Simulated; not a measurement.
# ZrTaS3: what a guessed cell relaxes into

Aim: relax a trial structure of ZrTaS3 and see where it ends.

Method: DFT PBE, scalar-relativistic, plane waves, PAW.

## Step 1: Starting point

Symmetry: Pm-3m, No. 221, cubic system. The conventional cell has a = 4.481 Å, b = 4.481 Å, c = 4.481 Å, α = 90.00°, β = 90.00°, γ = 90.00°. Zr (site symmetry m-3m) has 6 S at 2.24 Å as nearest neighbours. Around Ta (site symmetry m-3m) lie 12 S at 3.17 Å. S (site symmetry 4/mmm) is surrounded by 2 Zr at 2.24 Å and 4 Ta at 3.17 Å.

Coordinates:

```
CELL_PARAMETERS angstrom
4.48125 0.00000 0.00000
0.00000 4.48125 0.00000
0.00000 0.00000 4.48125
ATOMIC_POSITIONS crystal
Zr 0.00000 0.00000 0.00000
Ta 0.50000 0.50000 0.50000
S 0.50000 0.00000 0.00000
S 0.00000 0.50000 0.00000
S 0.00000 0.00000 0.50000
```

The cell is invented: species swapped into a database cell of CeRu3C (Pm-3m, No. 221), with Ta on the Ce sites, S on the Ru sites and Zr on the C sites. Its size is a rough estimate.

## Step 2: Probe: one point on a coarse mesh

The input, input.yaml:

```yaml
crystal:
  lattice:
    - [4.48125023, 0.0, 0.0]
    - [0.0, 4.48125023, 0.0]
    - [0.0, 0.0, 4.48125023]
  atoms:
    - { symbol: Zr, position: [0.0, 0.0, 0.0] }
    - { symbol: Ta, position: [0.5, 0.5, 0.5] }
    - { symbol: S, position: [0.5, 0.0, 0.0] }
    - { symbol: S, position: [0.0, 0.5, 0.0] }
    - { symbol: S, position: [0.0, 0.0, 0.5] }
basis:
  ecutwfc: 420
kpoints:
  mp_grid: { grid: [4, 4, 4] }
hamiltonian:
  xc: pbe
scf:
  occupations: { method: gaussian, width: 0.1 }
  lower_state_search: "off"
output:
  forces: true
  stress: true
  eigenvalues: true
```

Launch:

```bash
$ dft run input.yaml --threads 1 --pin off --max-ram 2560MiB --backend cpu --events-out ev --progress --plain --runs-dir out
```

Log (excerpt; [...] marks lines left out):

```text
[...]
SCF converged after 6 iterations
Free energy (F): -16819.079016 eV
[...]
E sigma→0 (E₀):  -16819.069081 eV
Entropy (-TS):   -0.019870 eV (-3.974 meV/atom)
Fermi energy:    12.781777 eV
[...]
--- Forces (eV/Å), atoms counted from 1 ---
  atom   1  Zr     0.00000000     0.00000000     0.00000000
  atom   2  Ta     0.00000000    -0.00000000    -0.00000000
  atom   3  S     -0.00000000    -0.00000000    -0.00000000
  atom   4  S     -0.00000000     0.00000000     0.00000000
  atom   5  S      0.00000000    -0.00000000    -0.00000000
[...]
--- Stress (GPa, compression-positive) ---
       30.866620       0.000000       0.000000
       -0.000000      30.866620       0.000000
        0.000000       0.000000      30.866620
  P = ⅓ Tr σ = 30.8666 GPa (308.666 kbar)
--- Band table (eV; the first three rows and the last of 10) ---
  k-point 0: bands = ["-57.0265", "-35.6944", "-23.3994", "-23.3994", "-23.3994", "-14.2538", "-14.2538", "-14.2538", "-2.4238", "-0.8012", "-0.8012", "7.8757", "7.8757", "7.8757", "10.0598", "10.0598", "10.0598", "11.1524", "11.1524", "11.1524", "11.7135", "11.7135", "11.8501", [...]
[...]
```

Wall time 1.1 s (1 thread of Intel Xeon Platinum 8488C (Sapphire Rapids), shared host); peak memory 0.41 GiB.

Read-out: pressure 30.9 GPa, largest force 0.00 eV/Å, gap on this mesh none (metal). A cheap, loose relaxation comes first.

## Step 3: Spin check on a coarse mesh

Changes to input.yaml since step 2:

```diff
@@ -7,3 +7,3 @@
     - { symbol: Zr, position: [0.0, 0.0, 0.0] }
-    - { symbol: Ta, position: [0.5, 0.5, 0.5] }
+    - { symbol: Ta, position: [0.5, 0.5, 0.5], spin: 1.0 }
     - { symbol: S, position: [0.5, 0.0, 0.0] }
@@ -24 +24,4 @@
   eigenvalues: true
+  populations: true
+magnetization:
+  spin_polarized: true
```

Launch:

```bash
$ dft run input.yaml --threads 1 --pin off --max-ram 2560MiB --backend cpu --events-out ev --progress --plain --runs-dir out
```

Log (excerpt; [...] marks lines left out):

```text
[...]
SCF converged after 14 iterations
Magnetization: 0.5280 μB (21.7640 up, 21.2360 down)
Absolute magnetization: 0.7106 μB (∫|ρ↑−ρ↓|, with the PAW one-centre terms)
Spin contamination: 0.0120 ħ² per cell (⟨S²⟩ above its minimum at these occupations)
Per-site moments (μB) at R_I (Å): [(-0.0032863374667404144, 0.9242578599375), (0.4930975563501115, 1.3070980006535449), (-0.01830538825148346, 0.9242578599375), (-0.018305388251483357, 0.9242578599375), (-0.018305388251483475, 0.9242578599375)]
Free energy (F): -16819.089809 eV
[...]
E sigma→0 (E₀):  -16819.083688 eV
Entropy (-TS):   -0.012243 eV (-2.449 meV/atom)
Fermi energy:    12.741799 eV
[...]
--- Forces (eV/Å), atoms counted from 1 ---
  atom   1  Zr    -0.00000000     0.00000000    -0.00000000
  atom   2  Ta     0.00000000     0.00000000     0.00000000
  atom   3  S     -0.00000000    -0.00000000     0.00000000
  atom   4  S      0.00000000     0.00000000     0.00000000
  atom   5  S      0.00000000     0.00000000    -0.00000000
[...]
--- Stress (GPa, compression-positive) ---
       30.966304       0.000000       0.000000
        0.000000      30.966304       0.000000
        0.000000       0.000000      30.966304
  P = ⅓ Tr σ = 30.9663 GPa (309.663 kbar)
--- Band table (eV; the first three rows and the last of 20) ---
  k-point 0 ↑: bands = ["-57.0784", "-35.6844", "-23.4978", "-23.4978", "-23.4978", "-14.2447", "-14.2447", "-14.2447", "-2.4203", "-0.7930", "-0.7930", "7.8769", "7.8769", "7.8769", "10.0717", "10.0717", "10.0717", "11.1062", "11.1062", "11.1062", "11.5238", "11.5238", "11.7475", [...]
--- Löwdin populations: 5 sites ---
  site symbol       q [e]    m [muB]
     0     Zr     11.9721    -0.0089
     1     Ta     12.3449     0.6219
     2      S      6.1309    -0.0297
     3      S      6.1309    -0.0297
     4      S      6.1309    -0.0297
  spilling = 0.006753 (of n_electrons = 43.000000)
```

Run time: 3.1 s. Hardware: 1 thread of Intel Xeon Platinum 8488C (Sapphire Rapids), shared host; peak memory 0.43 GiB.

By site:

```tsv
atom	moment in the atom's sphere (μB)	Löwdin electrons
Zr1	0.00	11.97
Ta2	0.49	12.34
S3	-0.02	6.13
S4	-0.02	6.13
S5	-0.02	6.13
```

The Löwdin counts miss 0.29 of the 43 electrons, which the atomic orbitals do not span, so they are no charges.

The same cell is solved with trial moments on Ta. The largest site moment that stays is 0.49 μB and the cell's total 0.53 μB. The workflow keeps spin only above 0.25 μB on a site, so spin is kept from here on.

## Step 4: Rough relaxation on the coarse mesh

Changes to input.yaml since step 3:

```diff
@@ -27 +27,6 @@
   spin_polarized: true
+relax:
+  adjacent_minimum: "off"
+  f_tol: 0.04
+  max_steps: 70
+  cell: { stress_tol: 0.4 }
```

Launch:

```bash
$ dft run input.yaml --threads 1 --pin off --max-ram 2560MiB --backend cpu --events-out ev --progress --plain --runs-dir out
```

Log:

```text
Warning: RAYON_NUM_THREADS=1 ignored (pool sized by the plan → 1); use --threads N
Engine: dft, x86_64-unknown-linux-gnu
Pseudopotentials: kind: paw
Pseudopotential: Zr, paw, valence charge 12, recommended cutoff 420 eV (normal), Zr.paw
Pseudopotential: Ta, paw, valence charge 13, recommended cutoff 420 eV (normal), Ta.paw
Pseudopotential: S, paw, valence charge 6, recommended cutoff 420 eV (normal), S.paw
Functional definition: PBE
  parameter kappa = 0.804
  parameter beta = 0.06672455060314922
  exchange = pbe_x(kappa = kappa, mu = beta*pi^2/3)
  correlation = pbe_c(beta = beta)
Crystal: 5 atoms, lattice volume = 89.991 Å³
Basis set: ecut = 420 eV, 1791 PW (Γ), exchange–correlation on 60×60×60 points (8 copies of the dense FFT grid, shifted against one another)
Bands: 27, of which v1, the nominal top of the filled ones, is band 22 counted from 1 (21 counted from 0)
Symmetry: 48 space group operations
Space group: Pm-3m (ITA 221), of the structure as read, at distance tolerance 4.5e-5 Å
Magnetic group: BNS 221.92 (UNI 1594), of the structure as read, at distance tolerance 4.5e-5 Å
k-points: 10 of 64
Non-local potential: Zr, projectors of the file, l = 0: 3, l = 1: 2, l = 2: 2, l = 3: 2
Non-local potential: Ta, projectors of the file, l = 0: 3, l = 1: 2, l = 2: 2, l = 3: 1
Non-local potential: S, projectors of the file, l = 0: 2, l = 1: 2, l = 2: 2
PAW form: soft (Blöchl's): semilocal exchange-correlation on the pseudo side does not see the compensation charge
PAW one-centre angular grid: Zr, 590 points (default); XC on 64 Gauss nodes
PAW one-centre angular grid: Ta, 590 points (default); XC on 64 Gauss nodes
PAW one-centre angular grid: S, 110 points (default); XC on 64 Gauss nodes
Initial density: superposition of atomic densities (chi_scale 0.1, normalization cell, long waves kept (reshape's long-wave potential 0.00 eV rms))
Starting moments: Σ|m| = 1 μB on 1 of 5 sites
Initial wavefunctions: pseudopotential atomic-orbital guess
Functional: x = pbe(κ = 0.804, μ = 0.2195149727645171), c = pbe(β = 0.06672455060314922)
SCF iter   1: F=—  HF=-16821.736075 eV  |F-HF|=—  |Δ(HF+E_count)|=         —  Δρ=5.00e-2 (↑5.00e-2 ↓3.88e-2)  dr2=2.21e1  dr2_m=2.54e-1  M=0.208 μB ∫|m|=0.391 μB  β_m=0.30  ethr=3.10e-3  ⟨swp⟩=6.0  Hψ=2419  notcnv=0
preconditioner: auto → Kerker (q_TF=auto, 2.412 Å⁻¹)  [metal: Δε(μ)=0.066 eV  Ē_g=7.518 eV  σ=0.100 eV  W_gap=0.34  n_scr=18 (ndim 8)  ℏωp=20.3 eV  f_vac=0.000  D(μ)=2.98/eV (n_scr^D=26)]
spin=Collinear: Kerker preconditioning applied to the charge; magnetization (m = ρ↑ − ρ↓) channel mixes plain (no charge-response kernel on spin).
SCF iter   2: F=—  HF=-16819.638368 eV  |F-HF|=—  |Δ(HF+E_count)|=    2.10e0  Δρ=2.21e-2 (↑1.99e-2 ↓2.21e-2)  dr2=2.36e0  dr2_m=7.07e-2  M=0.491 μB ∫|m|=0.634 μB  β_m=0.30  ethr=3.10e-3  ⟨swp⟩=3.0  Hψ=1061  notcnv=0  defer=11
SCF iter   3: F=—  HF=-16819.276560 eV  |F-HF|=—  |Δ(HF+E_count)|=   3.62e-1  Δρ=1.50e-2 (↑1.23e-2 ↓1.50e-2)  dr2=7.12e-1  dr2_m=3.70e-2  M=0.473 μB ∫|m|=0.641 μB  β_m=0.30  ethr=3.10e-3  ⟨swp⟩=2.2  Hψ=714  notcnv=0  defer=7
SCF iter   4: F=—  HF=-16819.090581 eV  |F-HF|=—  |Δ(HF+E_count)|=   1.86e-1  Δρ=6.43e-3 (↑4.98e-3 ↓6.43e-3)  dr2=5.86e-2  dr2_m=1.82e-2  M=0.506 μB ∫|m|=0.654 μB  β_m=1.00  ethr=1.66e-3  ⟨swp⟩=2.4  Hψ=981  notcnv=0  defer=6
SCF iter   5: F=—  HF=-16819.088459 eV  |F-HF|=—  |Δ(HF+E_count)|=   2.12e-3  Δρ=1.64e-3 (↑1.61e-3 ↓1.64e-3)  dr2=8.58e-3  dr2_m=3.37e-4  M=0.490 μB ∫|m|=0.654 μB  β_m=0.30  ethr=1.36e-4  ⟨swp⟩=2.1  Hψ=834  notcnv=0  defer=6
SCF iter   6: F=—  HF=-16819.090394 eV  |F-HF|=—  |Δ(HF+E_count)|=   1.94e-3  Δρ=1.43e-3 (↑1.43e-3 ↓9.95e-4)  dr2=1.29e-2  dr2_m=2.73e-4  M=0.482 μB ∫|m|=0.648 μB  β_m=0.30  ethr=1.99e-5  ⟨swp⟩=2.0  Hψ=956  notcnv=0  defer=6
Mixer restart at iter 6: flushing history
spin-set hold released at iteration 6 (site moments contracting): the magnetisation degrees of freedom join the quasi-Newton model from the next iteration; the mixer history was flushed
SCF iter   7: F=—  HF=-16819.089414 eV  |F-HF|=—  |Δ(HF+E_count)|=   9.81e-4  Δρ=8.90e-4 (↑8.90e-4 ↓6.43e-4)  dr2=4.01e-3  dr2_m=1.57e-4  M=0.487 μB ∫|m|=0.653 μB  β_m=0.52  ethr=1.99e-5  ⟨swp⟩=1.4  Hψ=553  notcnv=0  defer=6
SCF iter   8: F=—  HF=-16819.089372 eV  |F-HF|=—  |Δ(HF+E_count)|=   4.12e-5  Δρ=3.84e-4 (↑3.84e-4 ↓2.36e-4)  dr2=2.09e-4  dr2_m=4.96e-5  M=0.495 μB ∫|m|=0.662 μB  β_m=0.71  ethr=9.33e-6  ⟨swp⟩=2.1  Hψ=732  notcnv=0  defer=6
SCF iter   9: F=—  HF=-16819.089559 eV  |F-HF|=—  |Δ(HF+E_count)|=   1.87e-4  Δρ=2.27e-4 (↑2.27e-4 ↓1.24e-4)  dr2=3.19e-5  dr2_m=2.01e-5  M=0.501 μB ∫|m|=0.671 μB  β_m=0.85  ethr=4.87e-7  ⟨swp⟩=2.0  Hψ=940  notcnv=0  defer=6
SCF iter  10: F=—  HF=-16819.089779 eV  |F-HF|=—  |Δ(HF+E_count)|=   2.20e-4  Δρ=1.00e-4 (↑1.00e-4 ↓7.60e-5)  dr2=1.03e-6  dr2_m=6.17e-6  M=0.510 μB ∫|m|=0.684 μB  β_m=0.93  ethr=7.43e-8  ⟨swp⟩=2.0  Hψ=993  notcnv=0  defer=6
SCF iter  11: F=—  HF=-16819.089799 eV  |F-HF|=—  |Δ(HF+E_count)|=   1.97e-5  Δρ=5.74e-5 (↑5.74e-5 ↓4.57e-5)  dr2=1.19e-6  dr2_m=2.09e-6  M=0.517 μB ∫|m|=0.695 μB  β_m=0.96  ethr=2.40e-9  ⟨swp⟩=3.0  Hψ=1100  notcnv=0  defer=6
SCF iter  12: F=—  HF=-16819.089809 eV  |F-HF|=—  |Δ(HF+E_count)|=   9.82e-6  Δρ=1.30e-5 (↑1.30e-5 ↓1.09e-5)  dr2=3.61e-8  dr2_m=1.12e-7  M=0.525 μB ∫|m|=0.707 μB  β_m=0.98  ethr=2.33e-10  ⟨swp⟩=5.3  Hψ=2810  notcnv=0
iter 13 did not close the SCF: its close was put off for a magnetic moment that had not settled (scf_convergence_deferred on its scf_iter line)
SCF iter  13: F=-16819.089809 eV  HF=-16819.089809 eV  |F-HF|=2.72e-9  |Δ(HF+E_count)|=   6.70e-7  Δρ=1.88e-6 (↑1.79e-6 ↓1.88e-6)  dr2=3.84e-9  dr2_m=2.03e-9  M=0.528 μB ∫|m|=0.710 μB  β_m=0.99  ethr=8.40e-11  ⟨swp⟩=5.7  Hψ=2319  notcnv=0
SCF iter  14: F=-16819.089809 eV  HF=-16819.089809 eV  |F-HF|=9.09e-11  |Δ(HF+E_count)|=   1.39e-8  Δρ=5.39e-7 (↑5.39e-7 ↓2.42e-7)  dr2=2.62e-10  dr2_m=8.50e-11  M=0.528 μB ∫|m|=0.711 μB  ethr=8.93e-12  ⟨swp⟩=1.5  Hψ=1642  notcnv=0
SCF 1 converged in 14 iterations: F = -16819.089809 eV  dr2 = 2.62e-10
relax step   1: F+E_penalty+E_count = -16819.08980932 eV  Δ(F+E_penalty+E_count) = +0.000e0 eV  max|allowed force component| = 3.095e-29 eV/Å  Δτ_max = 0.0000 Å  P = +30.966 GPa  Ω = 89.991 Å³  (14 SCF iters, dr2 threshold 1.00e-7 eV, accepted)
[... 22 lines left out ...]
relax step   2: F+E_penalty+E_count = -16821.03759706 eV  Δ(F+E_penalty+E_count) = -1.948e0 eV  max|allowed force component| = 5.535e-30 eV/Å  Δτ_max = 0.0000 Å  P = +11.265 GPa  Ω = 103.804 Å³  energy of the carried Pulay correction = -3.185e-3 eV  (12 SCF iters, dr2 threshold 5.00e-7 eV, accepted)
[... 18 lines left out ...]
relax step   3: F+E_penalty+E_count = -16821.42235732 eV  Δ(F+E_penalty+E_count) = -3.848e-1 eV  max|allowed force component| = 4.247e-30 eV/Å  Δτ_max = 0.0000 Å  P = +1.888 GPa  Ω = 113.762 Å³  energy of the carried Pulay correction = -5.215e-3 eV  (9 SCF iters, dr2 threshold 5.00e-7 eV, accepted)
[... 16 lines left out ...]
relax step   4: F+E_penalty+E_count = -16821.43683187 eV  Δ(F+E_penalty+E_count) = -1.447e-2 eV  max|allowed force component| = 8.020e-30 eV/Å  Δτ_max = 0.0000 Å  P = +0.270 GPa  Ω = 116.001 Å³  energy of the carried Pulay correction = -5.645e-3 eV  (8 SCF iters, dr2 threshold 5.00e-7 eV, accepted)
[... 11 lines left out ...]
relax step   5: F+E_penalty+E_count = -16821.44705623 eV  Δ(F+E_penalty+E_count) = -1.022e-2 eV  max|allowed force component| = 8.033e-30 eV/Å  Δτ_max = 0.0000 Å  P = +0.335 GPa  Ω = 116.001 Å³  stress off target by 3.35e-1 GPa  SCF on the basis re-selected at this cell (its energy is not comparable with the rows above)  (5 SCF iters)
basis re-selected at this cell: Δ(F+E_penalty+E_count) = -1.022e-2 eV, ΔP = +0.065 GPa vs the last step (what re-selecting the basis moved, of the pressure what is left beyond the Pulay correction that the steps carried, after the strain that the cell walked since its last selection, with what the two solves' SCF thresholds leave and, on support functions, any second-order correction that the steps lacked; it is no measure of the basis error at this ecutwfc). The dense FFT grid was sized anew with the basis: this SCF ran on 36×36×36 points, the steps before it on 30×30×30, so part of this shift can come from that change (see relax.cell in the input reference). This SCF's stress stands 3.35e-1 GPa from its target on what of the cell is left free (relax.cell.stress_tol is 4.00e-1 GPa) and its largest allowed force component is 8.03e-30 eV/Å (relax.f_tol is 4.00e-2 eV/Å): within both
SCF converged after 5 iterations
Magnetization: 2.6581 μB (22.8291 up, 20.1709 down)
Absolute magnetization: 3.2768 μB (∫|ρ↑−ρ↓|, with the PAW one-centre terms)
Spin contamination: 0.1781 ħ² per cell (⟨S²⟩ above its minimum at these occupations)
Per-site moments (μB) at R_I (Å): [(0.00782364441414179, 1.0058835872010246), (2.3384917754709837, 1.4225342111881887), (-0.07672546528859378, 1.0058835872010248), (-0.07672546528859377, 1.0058835872010248), (-0.07672546528859378, 1.0058835872010246)]
Free energy (F): -16821.447056 eV
Harris-Foulkes:  -16821.447056 eV  (|F-HF|=2.91e-9)
Internal energy: -16821.421288 eV  (E = F + TS)
E sigma→0 (E₀):  -16821.434172 eV
Entropy (-TS):   -0.025768 eV (-5.154 meV/atom)
Fermi energy:    8.754335 eV
--- Per-component energies (eV) ---
  E_band       = -376.587309
  E_kinetic    = 1017.465569
  E_local      = -2117.992157  (includes V_loc(G=0)·N_el)
  E_nonlocal   = 176.557722
  E_hartree    = 703.161722
  E_xc         = -668.782382
  E_vxc        = -653.694573  (∫ρ·V_xc dr)
  E_paw        = -13149.648367  (= ΣΔE_a)
  E_vpaw       = -205.247854  (= ΣTr[D̂ρ^β])
  E_aug_tail   = 0.000195  (compensation charges beyond the density's cutoff)
  E_ewald      = -2782.183590
  E_smearing   = -0.025768  (= −TS)
  E_closure    = 0.000000  (closes the sum)
  Σ components = -16821.447056   (vs F -16821.447056, Δ=0.00e0)
--- Forces (eV/Å), atoms counted from 1 ---
  atom   1  Zr     0.00000000     0.00000000    -0.00000000
  atom   2  Ta     0.00000000     0.00000000     0.00000000
  atom   3  S      0.00000000     0.00000000    -0.00000000
  atom   4  S      0.00000000    -0.00000000     0.00000000
  atom   5  S     -0.00000000     0.00000000    -0.00000000
  max |Σ_I F_I| component: 1.24e-29 eV/Å
--- Stress (GPa, compression-positive) ---
        0.335419       0.000000      -0.000000
        0.000000       0.335419      -0.000000
       -0.000000      -0.000000       0.335419
  P = ⅓ Tr σ = 0.3354 GPa (3.354 kbar)
--- Band table (eV; the first three rows and the last of 20) ---
  k-point 0 ↑: bands = ["-61.0052", "-40.5301", "-27.5643", "-27.5643", "-27.5643", "-18.6850", "-18.6850", "-18.6850", "-4.8831", "-3.7024", "-3.7024", "4.7715", "4.7715", "4.7715", "6.9026", "6.9026", "6.9026", "7.1877", "7.6246", "7.6246", "7.6246", "7.7458", "7.7458", "7.7913", "7.7913", "7.7913", "9.4412"]
[... 3 lines left out ...]
--- Relaxed structure (4 steps of the walk, 4 accepted, 1 SCFs on fresh bases) ---
  F+E_penalty+E_count = -16821.44705623 eV   max|allowed force component| = 8.033e-30 eV/Å   (the final SCF, on the basis selected at the relaxed cell)
  cell:  # Å, volume = 116.0009 Å³
    - [4.8770113318837565, 3.871921659028505e-34, -7.703719777548943e-34]
    - [4.495842713928953e-33, 4.8770113318837565, -1.0271626370065259e-33]
    - [-7.703719777548943e-34, -1.0271626370065259e-33, 4.877011331883756]
  atoms:
    - { symbol: Zr, position: [-6.267554121843039e-37, -2.0145709681764755e-37, -2.6860946241108774e-37] }
    - { symbol: Ta, position: [0.49999999999999994, 0.49999999999999994, 0.49999999999999994] }
    - { symbol: S, position: [0.49999999999999994, -1.9921868462912662e-36, -9.401331184657512e-37] }
    - { symbol: S, position: [-8.50596630956278e-37, 0.49999999999999994, 4.02914193624005e-37] }
    - { symbol: S, position: [-4.655897348548195e-36, 1.813113871310364e-36, 0.49999999999999994] }
--- Löwdin populations: 5 sites ---
  site symbol       q [e]    m [muB]
     0     Zr     11.4817     0.0113
     1     Ta     12.2049     2.9548
     2      S      6.3654    -0.1206
     3      S      6.3654    -0.1206
     4      S      6.3654    -0.1206
  spilling = 0.005053 (of n_electrons = 43.000000)
```

Run time: 13 s. Hardware: 1 thread of Intel Xeon Platinum 8488C (Sapphire Rapids), shared host; peak memory 0.49 GiB.

Step by step:

| step | E - E(step 1) (eV/cell) | largest force component (eV/Å) | pressure (GPa) | volume (Å³) |
| --- | --- | --- | --- | --- |
| 1 | 0.0000 | 0.0000 | 30.97 | 89.99 |
| 2 | -1.9478 | 0.0000 | 11.27 | 103.80 |
| 3 | -2.3325 | 0.0000 | 1.89 | 113.76 |
| 4 | -2.3470 | 0.0000 | 0.27 | 116.00 |
| 5 | -2.3572 | 0.0000 | 0.34 | 116.00 |

Step 1 is the start. Step 5 repeats the geometry before it on a plane-wave basis chosen anew for that cell, so its energy need not be comparable with the rows above.

|  | before | after | change |
| --- | --- | --- | --- |
| a (Å) | 4.481 | 4.877 | +8.8 % |
| b (Å) | 4.481 | 4.877 | +8.8 % |
| c (Å) | 4.481 | 4.877 | +8.8 % |
| volume (Å³/atom) | 18.00 | 23.20 | +28.9 % |
| shortest distance (Å) | 2.241 | 2.439 | +8.8 % |
| space group (0.01 Å) | Pm-3m | Pm-3m | same |

The run keeps the 48 symmetry operations of the start, so it could not have lowered the symmetry.

Site by site:

```tsv
atom	moment in the atom's sphere (μB)	Löwdin electrons
Zr1	0.01	11.48
Ta2	2.34	12.20
S3	-0.08	6.37
S4	-0.08	6.37
S5	-0.08	6.37
```

The Löwdin counts miss 0.22 of the 43 electrons, which the atomic orbitals do not span, so they are no charges.

(Continued in part 2 of 2.)
